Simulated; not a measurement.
# Zn2SbO3: one candidate of a structure search, part 3 of 3

The task: take a trial cell of Zn2SbO3 to zero force and stress.

DFT PBE, scalar-relativistic, plane waves, PAW. The steps go on from the part before.

### 4 Full relaxation

The end of the coarse run is made exact in the group found at a tolerance of 0.06 Å and reduced to its primitive cell.

The input, input.yaml:

```yaml
crystal:
  lattice:
    - [5.5358610709, 0.0, 0.0]
    - [-2.7679305354, 4.7941963192, 0.0]
    - [0.0, 0.0, 2.8332564831]
  atoms:
    - { symbol: Zn, position: [0.6666666667, 0.3333333333, 0.5] }
    - { symbol: Zn, position: [0.3333333333, 0.6666666667, 0.5] }
    - { symbol: Sb, position: [0.0, 0.0, 0.5] }
    - { symbol: O, position: [0.0, 0.5, 0.0] }
    - { symbol: O, position: [0.5, 0.5, 0.0] }
    - { symbol: O, position: [0.5, 0.0, 0.0] }
basis:
  ecutwfc: 420
kpoints:
  mp_grid: { grid: [12, 12, 14] }
hamiltonian:
  xc: pbe
scf:
  occupations: { method: gaussian, width: 0.1 }
output:
  forces: true
  stress: true
  eigenvalues: true
relax:
  adjacent_minimum: "off"
  f_tol: 0.01
  max_steps: 80
  cell: { stress_tol: 0.05 }
```

The run is started by

```sh
dft run input.yaml --threads 1 --pin off --max-ram 2560MiB --backend cpu --events-out ev --progress --plain --runs-dir out
```

Standard output:

```text
Warning: RAYON_NUM_THREADS=1 ignored (pool sized by the plan → 1); use --threads N
Engine: dft, x86_64-unknown-linux-gnu
Pseudopotentials: kind: paw
Pseudopotential: Zn, paw, valence charge 12, recommended cutoff 420 eV (normal), Zn.paw
Pseudopotential: Sb, paw, valence charge 15, recommended cutoff 420 eV (normal), Sb.paw
Pseudopotential: O, paw, valence charge 6, recommended cutoff 420 eV (normal), O.paw
Functional definition: PBE
  parameter kappa = 0.804
  parameter beta = 0.06672455060314922
  exchange = pbe_x(kappa = kappa, mu = beta*pi^2/3)
  correlation = pbe_c(beta = beta)
Crystal: 6 atoms, lattice volume = 75.195 Å³
Basis set: ecut = 420 eV, 1485 PW (Γ), exchange–correlation on 80×80×40 points (8 copies of the dense FFT grid, shifted against one another)
Bands: 35, of which v1, the nominal top of the filled ones, is band 29 counted from 1 (28 counted from 0)
Symmetry: 24 space group operations
Space group: P6/mmm (ITA 191), of the structure as read, at distance tolerance 4.2e-5 Å
k-points: 152 of 2016
Non-local potential: Zn, projectors of the file, l = 0: 2, l = 1: 2, l = 2: 3, l = 3: 1
Non-local potential: Sb, projectors of the file, l = 0: 2, l = 1: 2, l = 2: 2, l = 3: 2
Non-local potential: O, projectors of the file, l = 0: 2, l = 1: 2, l = 2: 1
PAW form: soft (Blöchl's): semilocal exchange-correlation on the pseudo side does not see the compensation charge
PAW one-centre angular grid: Zn, 590 points (default); XC on 64 Gauss nodes
PAW one-centre angular grid: Sb, 590 points (default); XC on 64 Gauss nodes
PAW one-centre angular grid: O, 110 points (default); XC on 64 Gauss nodes
Initial density: superposition of atomic densities (neutral atoms: chi_scale 0, normalization atom), corrected by the library's trained network
Initial wavefunctions: pseudopotential atomic-orbital guess
Functional: x = pbe(κ = 0.804, μ = 0.2195149727645171), c = pbe(β = 0.06672455060314922)
SCF iter   1: F=—  HF=-14820.735503 eV  |F-HF|=—  |Δ(HF+E_count)|=         —  Δρ=4.42e-3  dr2=2.87e-2  ethr=1.77e-3  ⟨swp⟩=6.6  Hψ=23989  notcnv=0  defer=16
preconditioner: auto → Kerker (q_TF=auto, 2.605 Å⁻¹)  [metal: Δε(μ)=0.001 eV  Ē_g=15.227 eV  σ=0.100 eV  W_gap=0.01  n_scr=26 (ndim 8)  ℏωp=32.3 eV  f_vac=0.000  D(μ)=2.47/eV (n_scr^D=14)]
SCF iter   2: F=—  HF=-14820.732669 eV  |F-HF|=—  |Δ(HF+E_count)|=   2.83e-3  Δρ=2.29e-3  dr2=9.37e-3  ethr=5.04e-5  ⟨swp⟩=1.0  Hψ=6536  notcnv=0  defer=17
SCF iter   3: F=—  HF=-14820.731478 eV  |F-HF|=—  |Δ(HF+E_count)|=   1.19e-3  Δρ=5.15e-4  dr2=3.97e-4  ethr=1.64e-5  ⟨swp⟩=1.0  Hψ=5057  notcnv=0  defer=17
SCF iter   4: F=—  HF=-14820.731382 eV  |F-HF|=—  |Δ(HF+E_count)|=   9.59e-5  Δρ=2.50e-4  dr2=4.24e-5  ethr=6.96e-7  ⟨swp⟩=2.0  Hψ=9020  notcnv=0  defer=17
SCF iter   5: F=—  HF=-14820.731316 eV  |F-HF|=—  |Δ(HF+E_count)|=   6.62e-5  Δρ=1.34e-4  dr2=1.55e-5  ethr=7.43e-8  ⟨swp⟩=2.0  Hψ=8017  notcnv=0  defer=17
SCF iter   6: F=—  HF=-14820.731311 eV  |F-HF|=—  |Δ(HF+E_count)|=   4.85e-6  Δρ=5.21e-5  dr2=1.72e-6  ethr=2.71e-8  ⟨swp⟩=2.0  Hψ=7845  notcnv=0  defer=17
SCF iter   7: F=—  HF=-14820.731311 eV  |F-HF|=—  |Δ(HF+E_count)|=   2.49e-8  Δρ=1.18e-5  dr2=1.38e-7  ethr=3.02e-9  ⟨swp⟩=2.0  Hψ=8847  notcnv=0  defer=17
SCF iter   8: F=-14820.731311 eV  HF=-14820.731311 eV  |F-HF|=5.62e-9  |Δ(HF+E_count)|=   1.36e-8  Δρ=3.15e-6  dr2=1.05e-8  ethr=1.75e-10  ⟨swp⟩=8.4  Hψ=21762  notcnv=0
SCF 1 converged in 8 iterations: F = -14820.731311 eV  dr2 = 1.05e-8
relax step   1: F+E_penalty+E_count = -14820.73131073 eV  Δ(F+E_penalty+E_count) = +0.000e0 eV  max|allowed force component| = 1.850e-17 eV/Å  Δτ_max = 0.0000 Å  P = -0.887 GPa  Ω = 75.195 Å³  (8 SCF iters, dr2 threshold 1.00e-7 eV, accepted)
Crystal: 6 atoms, lattice volume = 75.158 Å³
Initial density: handed on by an earlier stage of this run
Initial wavefunctions: those handed on with the density
iter 1 solved again at ethr=1.43e-6 eV; its pass at ethr=3.10e-3 eV (dr2=8.14e-4 eV) is discarded
SCF iter   1: F=—  HF=-14820.733967 eV  |F-HF|=—  |Δ(HF+E_count)|=         —  Δρ=1.61e-3  dr2=9.62e-4  ethr=1.43e-6  ⟨swp⟩=2.0  Hψ=29760  notcnv=0
preconditioner: auto → Kerker (q_TF=auto, 2.605 Å⁻¹)  [metal: Δε(μ)=0.007 eV  Ē_g=15.230 eV  σ=0.100 eV  W_gap=0.04  n_scr=26 (ndim 8)  ℏωp=32.3 eV  f_vac=0.000  D(μ)=2.99/eV (n_scr^D=32)]
SCF iter   2: F=—  HF=-14820.733838 eV  |F-HF|=—  |Δ(HF+E_count)|=   1.29e-4  Δρ=8.65e-4  dr2=3.19e-4  ethr=1.43e-6  ⟨swp⟩=1.0  Hψ=5320  notcnv=0
SCF iter   3: F=—  HF=-14820.733739 eV  |F-HF|=—  |Δ(HF+E_count)|=   9.91e-5  Δρ=1.59e-4  dr2=2.40e-5  ethr=5.60e-7  ⟨swp⟩=2.5  Hψ=8840  notcnv=0
SCF iter   4: F=—  HF=-14820.733733 eV  |F-HF|=—  |Δ(HF+E_count)|=   5.65e-6  Δρ=7.91e-5  dr2=5.61e-6  ethr=4.21e-8  ⟨swp⟩=2.0  Hψ=8262  notcnv=0
iter 5 did not close the SCF: its close was put off for the readings that it lacked (scf_convergence_deferred on its scf_iter line)
SCF iter   5: F=-14820.733732 eV  HF=-14820.733732 eV  |F-HF|=2.40e-7  |Δ(HF+E_count)|=   1.17e-6  Δρ=1.93e-5  dr2=4.87e-7  ethr=9.84e-9  ⟨swp⟩=2.1  Hψ=7723  notcnv=0
SCF iter   6: F=-14820.733732 eV  HF=-14820.733732 eV  |F-HF|=1.91e-9  |Δ(HF+E_count)|=   6.68e-8  Δρ=4.97e-6  dr2=2.07e-8  ethr=8.54e-10  ⟨swp⟩=2.7  Hψ=19524  notcnv=0
SCF 2 converged in 6 iterations: F = -14820.733732 eV  dr2 = 2.07e-8
relax step   2: F+E_penalty+E_count = -14820.73373212 eV  Δ(F+E_penalty+E_count) = -2.421e-3 eV  max|allowed force component| = 2.621e-17 eV/Å  Δτ_max = 0.0000 Å  P = -0.435 GPa  Ω = 75.158 Å³  energy of the carried Pulay correction = +9.248e-5 eV  (6 SCF iters, dr2 threshold 6.00e-7 eV, accepted)
Crystal: 6 atoms, lattice volume = 74.764 Å³
iter 1 solved again at ethr=3.79e-7 eV; its pass at ethr=3.10e-3 eV (dr2=2.16e-4 eV) is discarded
SCF iter   1: F=—  HF=-14820.737397 eV  |F-HF|=—  |Δ(HF+E_count)|=         —  Δρ=9.02e-4  dr2=2.75e-4  ethr=3.79e-7  ⟨swp⟩=3.1  Hψ=27914  notcnv=0
preconditioner: auto → Kerker (q_TF=auto, 2.608 Å⁻¹)  [metal: Δε(μ)=0.007 eV  Ē_g=15.255 eV  σ=0.100 eV  W_gap=0.04  n_scr=26 (ndim 8)  ℏωp=32.4 eV  f_vac=0.000  D(μ)=3.00/eV (n_scr^D=32)]
SCF iter   2: F=—  HF=-14820.737307 eV  |F-HF|=—  |Δ(HF+E_count)|=   9.05e-5  Δρ=3.97e-4  dr2=5.37e-5  ethr=3.79e-7  ⟨swp⟩=2.1  Hψ=8685  notcnv=0
SCF iter   3: F=—  HF=-14820.737297 eV  |F-HF|=—  |Δ(HF+E_count)|=   9.50e-6  Δρ=1.04e-4  dr2=7.56e-6  ethr=9.41e-8  ⟨swp⟩=2.3  Hψ=8570  notcnv=0
SCF iter   4: F=—  HF=-14820.737295 eV  |F-HF|=—  |Δ(HF+E_count)|=   2.13e-6  Δρ=5.29e-5  dr2=1.80e-6  ethr=1.33e-8  ⟨swp⟩=2.0  Hψ=8115  notcnv=0
iter 5 did not close the SCF: its close was put off for the readings that it lacked (scf_convergence_deferred on its scf_iter line)
SCF iter   5: F=-14820.737295 eV  HF=-14820.737295 eV  |F-HF|=1.66e-8  |Δ(HF+E_count)|=   5.16e-9  Δρ=9.60e-6  dr2=8.37e-8  ethr=3.16e-9  ⟨swp⟩=2.7  Hψ=9267  notcnv=0
SCF iter   6: F=-14820.737295 eV  HF=-14820.737295 eV  |F-HF|=9.79e-10  |Δ(HF+E_count)|=  4.91e-10  Δρ=2.38e-6  dr2=4.89e-9  ethr=1.47e-10  ⟨swp⟩=1.8  Hψ=17148  notcnv=0
SCF 3 converged in 6 iterations: F = -14820.737295 eV  dr2 = 4.89e-9
relax step   3: F+E_penalty+E_count = -14820.73729495 eV  Δ(F+E_penalty+E_count) = -3.563e-3 eV  max|allowed force component| = 8.250e-17 eV/Å  Δτ_max = 0.0000 Å  P = +0.075 GPa  Ω = 74.764 Å³  energy of the carried Pulay correction = +1.563e-3 eV  (6 SCF iters, dr2 threshold 6.00e-7 eV, accepted)
Crystal: 6 atoms, lattice volume = 74.806 Å³
iter 1 solved again at ethr=7.31e-9 eV; its pass at ethr=3.10e-3 eV (dr2=4.17e-6 eV) is discarded
SCF iter   1: F=—  HF=-14820.737193 eV  |F-HF|=—  |Δ(HF+E_count)|=         —  Δρ=7.43e-5  dr2=4.38e-6  ethr=7.31e-9  ⟨swp⟩=2.0  Hψ=24229  notcnv=0
preconditioner: auto → Kerker (q_TF=auto, 2.607 Å⁻¹)  [metal: Δε(μ)=0.007 eV  Ē_g=15.248 eV  σ=0.100 eV  W_gap=0.04  n_scr=26 (ndim 8)  ℏωp=32.4 eV  f_vac=0.000  D(μ)=3.05/eV (n_scr^D=32)]
SCF iter   2: F=—  HF=-14820.737148 eV  |F-HF|=—  |Δ(HF+E_count)|=   4.43e-5  Δρ=2.91e-5  dr2=8.05e-7  ethr=7.31e-9  ⟨swp⟩=2.0  Hψ=7932  notcnv=0
SCF iter   3: F=—  HF=-14820.737148 eV  |F-HF|=—  |Δ(HF+E_count)|=   9.37e-8  Δρ=9.90e-6  dr2=1.12e-7  ethr=1.41e-9  ⟨swp⟩=2.5  Hψ=8750  notcnv=0
iter 4 did not close the SCF: its close was put off for the readings that it lacked (scf_convergence_deferred on its scf_iter line)
SCF iter   4: F=-14820.737148 eV  HF=-14820.737148 eV  |F-HF|=2.24e-9  |Δ(HF+E_count)|=   1.84e-8  Δρ=5.16e-6  dr2=1.37e-8  ethr=1.96e-10  ⟨swp⟩=2.0  Hψ=7091  notcnv=0
iter 5 did not close the SCF: its close was put off for the readings that it lacked (scf_convergence_deferred on its scf_iter line)
SCF iter   5: F=-14820.737148 eV  HF=-14820.737148 eV  |F-HF|=9.09e-12  |Δ(HF+E_count)|=  9.17e-10  Δρ=7.60e-7  dr2=2.79e-10  ethr=2.40e-11  ⟨swp⟩=2.0  Hψ=7808  notcnv=0
SCF iter   6: F=-14820.737148 eV  HF=-14820.737148 eV  |F-HF|=0.00e0  |Δ(HF+E_count)|=  8.37e-11  Δρ=1.79e-7  dr2=2.11e-11  ethr=1.00e-12  ⟨swp⟩=1.7  Hψ=15323  notcnv=0
SCF 4 converged in 6 iterations: F = -14820.737148 eV  dr2 = 2.11e-11
relax step   4: F+E_penalty+E_count = -14820.73714825 eV  Δ(F+E_penalty+E_count) = +1.467e-4 eV  max|allowed force component| = 6.322e-17 eV/Å  Δτ_max = 0.0000 Å  P = +0.003 GPa  Ω = 74.806 Å³  energy of the carried Pulay correction = +1.406e-3 eV  (6 SCF iters, dr2 threshold 1.40e-8 eV, accepted)
Initial wavefunctions: pseudopotential atomic-orbital guess (no wavefunctions were taken with the density)
iter 1 solved again at ethr=9.43e-8 eV; its pass at ethr=3.10e-3 eV (dr2=5.38e-5 eV) is discarded
SCF iter   1: F=—  HF=-14820.735894 eV  |F-HF|=—  |Δ(HF+E_count)|=         —  Δρ=5.18e-5  dr2=2.93e-7  ethr=9.43e-8  ⟨swp⟩=3.0  Hψ=36858  notcnv=0
SCF iter   2: F=—  HF=-14820.735849 eV  |F-HF|=—  |Δ(HF+E_count)|=   4.45e-5  Δρ=2.88e-5  dr2=1.27e-7  ethr=5.14e-10  ⟨swp⟩=2.0  Hψ=9601  notcnv=0
SCF iter   3: F=—  HF=-14820.735850 eV  |F-HF|=—  |Δ(HF+E_count)|=   2.25e-7  Δρ=6.02e-6  dr2=7.68e-9  ethr=2.24e-10  ⟨swp⟩=2.0  Hψ=8730  notcnv=0
SCF iter   4: F=—  HF=-14820.735850 eV  |F-HF|=—  |Δ(HF+E_count)|=  5.37e-10  Δρ=1.93e-6  dr2=2.25e-9  ethr=1.35e-11  ⟨swp⟩=2.0  Hψ=8321  notcnv=0
SCF iter   5: F=—  HF=-14820.735850 eV  |F-HF|=—  |Δ(HF+E_count)|=  2.86e-10  Δρ=4.02e-7  dr2=5.65e-11  ethr=3.95e-12  ⟨swp⟩=2.0  Hψ=8231  notcnv=0
SCF iter   6: F=-14820.735850 eV  HF=-14820.735850 eV  |F-HF|=1.27e-11  |Δ(HF+E_count)|=  8.91e-11  Δρ=1.50e-7  dr2=1.85e-11  ethr=1.00e-12  ⟨swp⟩=4.3  Hψ=18346  notcnv=0
SCF 5 converged in 6 iterations: F = -14820.735850 eV  dr2 = 1.85e-11
relax step   5: F+E_penalty+E_count = -14820.73584965 eV  Δ(F+E_penalty+E_count) = +1.299e-3 eV  max|allowed force component| = 7.170e-17 eV/Å  Δτ_max = 0.0000 Å  P = -0.018 GPa  Ω = 74.806 Å³  stress off target by 4.05e-2 GPa  SCF on the basis re-selected at this cell (its energy is not comparable with the rows above)  (6 SCF iters)
basis re-selected at this cell: Δ(F+E_penalty+E_count) = +1.299e-3 eV, ΔP = -0.021 GPa vs the last step (what re-selecting the basis moved, of the pressure what is left beyond the Pulay correction that the steps carried, after the strain that the cell walked since its last selection, with what the two solves' SCF thresholds leave and, on support functions, any second-order correction that the steps lacked; it is no measure of the basis error at this ecutwfc). This SCF's stress stands 4.05e-2 GPa from its target on what of the cell is left free (relax.cell.stress_tol is 5.00e-2 GPa) and its largest allowed force component is 7.17e-17 eV/Å (relax.f_tol is 1.00e-2 eV/Å): within both
SCF converged after 6 iterations
Free energy (F): -14820.735850 eV
Harris-Foulkes:  -14820.735850 eV  (|F-HF|=1.27e-11)
Internal energy: -14820.720609 eV  (E = F + TS)
E sigma→0 (E₀):  -14820.728230 eV
Entropy (-TS):   -0.015240 eV (-2.540 meV/atom)
Fermi energy:    10.006244 eV
--- Per-component energies (eV) ---
  E_band       = -9.013892
  E_kinetic    = 987.607163
  E_local      = -5354.234817  (includes V_loc(G=0)·N_el)
  E_nonlocal   = 1744.502855
  E_hartree    = 2248.787444
  E_xc         = -630.705078
  E_vxc        = -478.380437  (∫ρ·V_xc dr)
  E_paw        = -8711.360743  (= ΣΔE_a)
  E_vpaw       = -1406.089499  (= ΣTr[D̂ρ^β])
  E_aug_tail   = 0.006025  (compensation charges beyond the density's cutoff)
  E_ewald      = -5105.323458
  E_smearing   = -0.015240  (= −TS)
  E_closure    = 0.000000  (closes the sum)
  Σ components = -14820.735850   (vs F -14820.735850, Δ=0.00e0)
--- Forces (eV/Å), atoms counted from 1 ---
  atom   1  Zn    -0.00000000     0.00000000     0.00000000
  atom   2  Zn     0.00000000    -0.00000000     0.00000000
  atom   3  Sb    -0.00000000     0.00000000     0.00000000
  atom   4  O      0.00000000     0.00000000     0.00000000
  atom   5  O      0.00000000    -0.00000000     0.00000000
  atom   6  O     -0.00000000     0.00000000     0.00000000
  max |Σ_I F_I| component: 1.39e-17 eV/Å
--- Stress (GPa, compression-positive) ---
       -0.007094       0.000000       0.000000
        0.000000      -0.007094       0.000000
        0.000000       0.000000      -0.040543
  P = ⅓ Tr σ = -0.0182 GPa (-0.182 kbar)
--- Band table (eV; the first three rows and the last of 152) ---
  k-point 0: bands = ["-20.2523", "-20.1519", "-20.1519", "-19.9828", "-19.9828", "-8.2600", "-6.9694", "-6.9694", "-0.7809", "2.5376", "3.7418", "3.7418", "4.4867", "4.4867", "4.5166", "4.8897", "4.8897", "5.0381", "5.0381", "5.5103", "5.5103", "5.5742", "8.2157", "8.9025", "8.9294", "8.9294", "9.8237", "9.8237", "11.6175", "11.6175", "12.3683", "15.7798", "15.7798", "17.7798", "18.6446"]
  k-point 1: bands = ["-20.2329", "-20.1512", "-20.1512", "-19.9892", "-19.9892", "-8.2183", "-6.9477", "-6.9477", "-0.6981", "2.6152", "3.7815", "3.7815", "4.4454", "4.4454", "4.5332", "4.8919", "4.8919", "4.9264", "4.9264", "5.5790", "5.6721", "5.6721", "7.8772", "8.9234", "8.9860", "8.9860", "9.6102", "9.6102", "11.6099", "11.6099", "12.7055", "15.9946", "15.9946", "16.6574", "18.3588"]
  k-point 2: bands = ["-20.1787", "-20.1494", "-20.1494", "-20.0070", "-20.0070", "-8.0986", "-6.8862", "-6.8862", "-0.4518", "2.8417", "3.8835", "3.8835", "4.3523", "4.3523", "4.5685", "4.6574", "4.6574", "5.0058", "5.0058", "5.5903", "5.9716", "5.9716", "7.1309", "8.9822", "9.0748", "9.0748", "9.1404", "9.1404", "11.5750", "11.5750", "13.4032", "14.6797", "16.5474", "16.5474", "17.5860"]
  k-point 151: bands = ["-20.1386", "-20.1386", "-20.1105", "-20.1105", "-19.8567", "-6.9021", "-6.9021", "-6.5141", "2.5509", "3.5571", "3.5571", "3.9435", "3.9778", "4.0602", "4.0602", "4.4861", "4.9352", "4.9821", "4.9821", "5.4433", "5.7934", "5.7934", "7.2322", "7.6351", "7.6351", "8.4852", "8.4852", "9.1408", "9.9800", "11.8037", "11.8037", "15.5209", "15.5209", "17.5595", "17.5595"]
--- Relaxed structure (4 steps of the walk, 4 accepted, 1 SCFs on fresh bases) ---
  F+E_penalty+E_count = -14820.73584965 eV   max|allowed force component| = 7.170e-17 eV/Å   (the final SCF, on the basis selected at the relaxed cell)
  cell:  # Å, volume = 74.8062 Å³
    - [5.5416178135859555, -2.889741412665552e-11, 0.0]
    - [-2.7708089067679516, 4.799181804644263, 0.0]
    - [0.0, 0.0, 2.812768341130178]
  atoms:
    - { symbol: Zn, position: [0.6666666666666667, 0.3333333333333333, 0.5] }
    - { symbol: Zn, position: [0.33333333333333326, 0.6666666666666667, 0.5] }
    - { symbol: Sb, position: [-8.09862045845456e-36, -4.358953191880272e-36, 0.5] }
    - { symbol: O, position: [2.7755575615628914e-17, 0.5, 0.0] }
    - { symbol: O, position: [0.5, 0.5, 0.0] }
    - { symbol: O, position: [0.5, 4.0389678347315804e-28, 0.0] }
```

It took 4.4 min on 1 thread of Intel Xeon at 2.50GHz (Skylake/Cascade Lake), shared host; peak memory 0.61 GiB.

The steps of the relaxation:

| step | energy from step 1 (eV/cell) | largest force component (eV/Å) | pressure (GPa) | volume (Å³) |
| --- | --- | --- | --- | --- |
| 1 | 0.0000 | 0.0000 | -0.89 | 75.19 |
| 2 | -0.0024 | 0.0000 | -0.43 | 75.16 |
| 3 | -0.0060 | 0.0000 | 0.07 | 74.76 |
| 4 | -0.0058 | 0.0000 | 0.00 | 74.81 |
| 5 | -0.0045 | 0.0000 | -0.02 | 74.81 |

Step 1 is the start. Step 5 repeats the geometry before it on a plane-wave basis chosen anew for that cell, so its energy need not be comparable with the rows above.

|  | before | after | change |
| --- | --- | --- | --- |
| a (Å) | 5.536 | 5.542 | +0.1 % |
| b (Å) | 5.536 | 5.542 | +0.1 % |
| c (Å) | 2.833 | 2.813 | -0.7 % |
| volume (Å³/atom) | 12.53 | 12.47 | -0.5 % |
| shortest distance (Å) | 2.136 | 2.130 | -0.3 % |
| space group (0.01 Å) | P6/mmm | P6/mmm | same |

Forces and stress were held to the start's 24 operations: a distortion of lower symmetry was not tested.

### 5 Changed: mp_grid.grid [18, 18, 21], occupations.method methfessel_paxton, occupations.width 0.01

The input, input.yaml:

```yaml
crystal:
  lattice:
    - [5.5416178136, 0.0, 0.0]
    - [-2.7708089068, 4.7991818046, 0.0]
    - [0.0, 0.0, 2.8127683411]
  atoms:
    - { symbol: Zn, position: [0.6666666667, 0.3333333333, 0.5] }
    - { symbol: Zn, position: [0.3333333333, 0.6666666667, 0.5] }
    - { symbol: Sb, position: [0.0, 0.0, 0.5] }
    - { symbol: O, position: [0.0, 0.5, 0.0] }
    - { symbol: O, position: [0.5, 0.5, 0.0] }
    - { symbol: O, position: [0.5, 0.0, 0.0] }
basis:
  ecutwfc: 420
kpoints:
  mp_grid: { grid: [18, 18, 21] }
hamiltonian:
  xc: pbe
scf:
  occupations: { method: methfessel_paxton, width: 0.01 }
output:
  forces: true
  eigenvalues: true
  stress: true
```

The run is started by

```sh
dft run input.yaml --threads 1 --pin off --max-ram 2560MiB --backend cpu --events-out ev --progress --plain --runs-dir out
```

Standard output, shortened:

```text
Warning: RAYON_NUM_THREADS=1 ignored (pool sized by the plan → 1); use --threads N
[...]
[... 5 set-up lines as earlier in the session ...]
[...]
Crystal: 6 atoms, lattice volume = 74.806 Å³
[...]
  atom   3  Sb     0.00000000     0.00000000     0.00000000
  atom   4  O      0.00000000     0.00000000     0.00000000
  atom   5  O      0.00000000     0.00000000    -0.00000000
  atom   6  O      0.00000000    -0.00000000    -0.00000000
[...]
--- Stress (GPa, compression-positive) ---
        0.036023      -0.000000      -0.000000
       -0.000000       0.036023      -0.000000
       -0.000000      -0.000000      -0.112030
  P = ⅓ Tr σ = -0.0133 GPa (-0.133 kbar)
--- Band table (eV; the first three rows and the last of 407) ---
[...]
```

Run time: 2.2 min. Hardware: 1 thread of Intel Xeon at 2.50GHz (Skylake/Cascade Lake), shared host; peak memory 0.95 GiB.

| run | ending | energy change | pressure (GPa) | gap (eV) | force (eV/Å) | cycles | time |
| --- | --- | --- | --- | --- | --- | --- | --- |
| step 4 | converged | 0 | 0.0 | 0.00 | 0.00 | - | 4.4 min |
| variant | converged | -1.4 meV/atom (σ→0) | 0.0 | 0.00 | 0.00 | 8 | 2.2 min |

Changing the k-point mesh and smearing moves the energy by -1.4 meV/atom (σ→0 values). More than one kind of setting changed, and this run alone doesn't tell their shares apart.

### 6 What came out

What follows sums up all 3 parts. Changes of volume or cell count from the first structure of part 1.

```
                                                              quantity                                                                       value
                                symmetry at the end (tolerance 0.05 Å)                                                space group P6/mmm (No. 191)
                                                     conventional cell  a = 5.542 Å, b = 5.542 Å, c = 2.813 Å, α = 90.00°, β = 90.00°, γ = 120.00°
                                                                volume                                                               12.47 Å³/atom
energy over the elements (uncorrected; H, N, O, F and Cl as molecules)                                                               -0.55 eV/atom
                                                       gap on the mesh                                                                none (metal)
```

**Reading.** The space group P6/mmm (No. 191) is kept, and the volume per atom shrinks by 9.8 % from the first guess. It lies below the elements, which doesn't yet make it stable: competing phases were not computed in this session. No finished test with a distortion of lower symmetry is shown, so the end may be a saddle point. The runs treat Sb without spin-orbit coupling. The final runs have no spin polarisation, so no magnetic state was tried and one may lie lower.
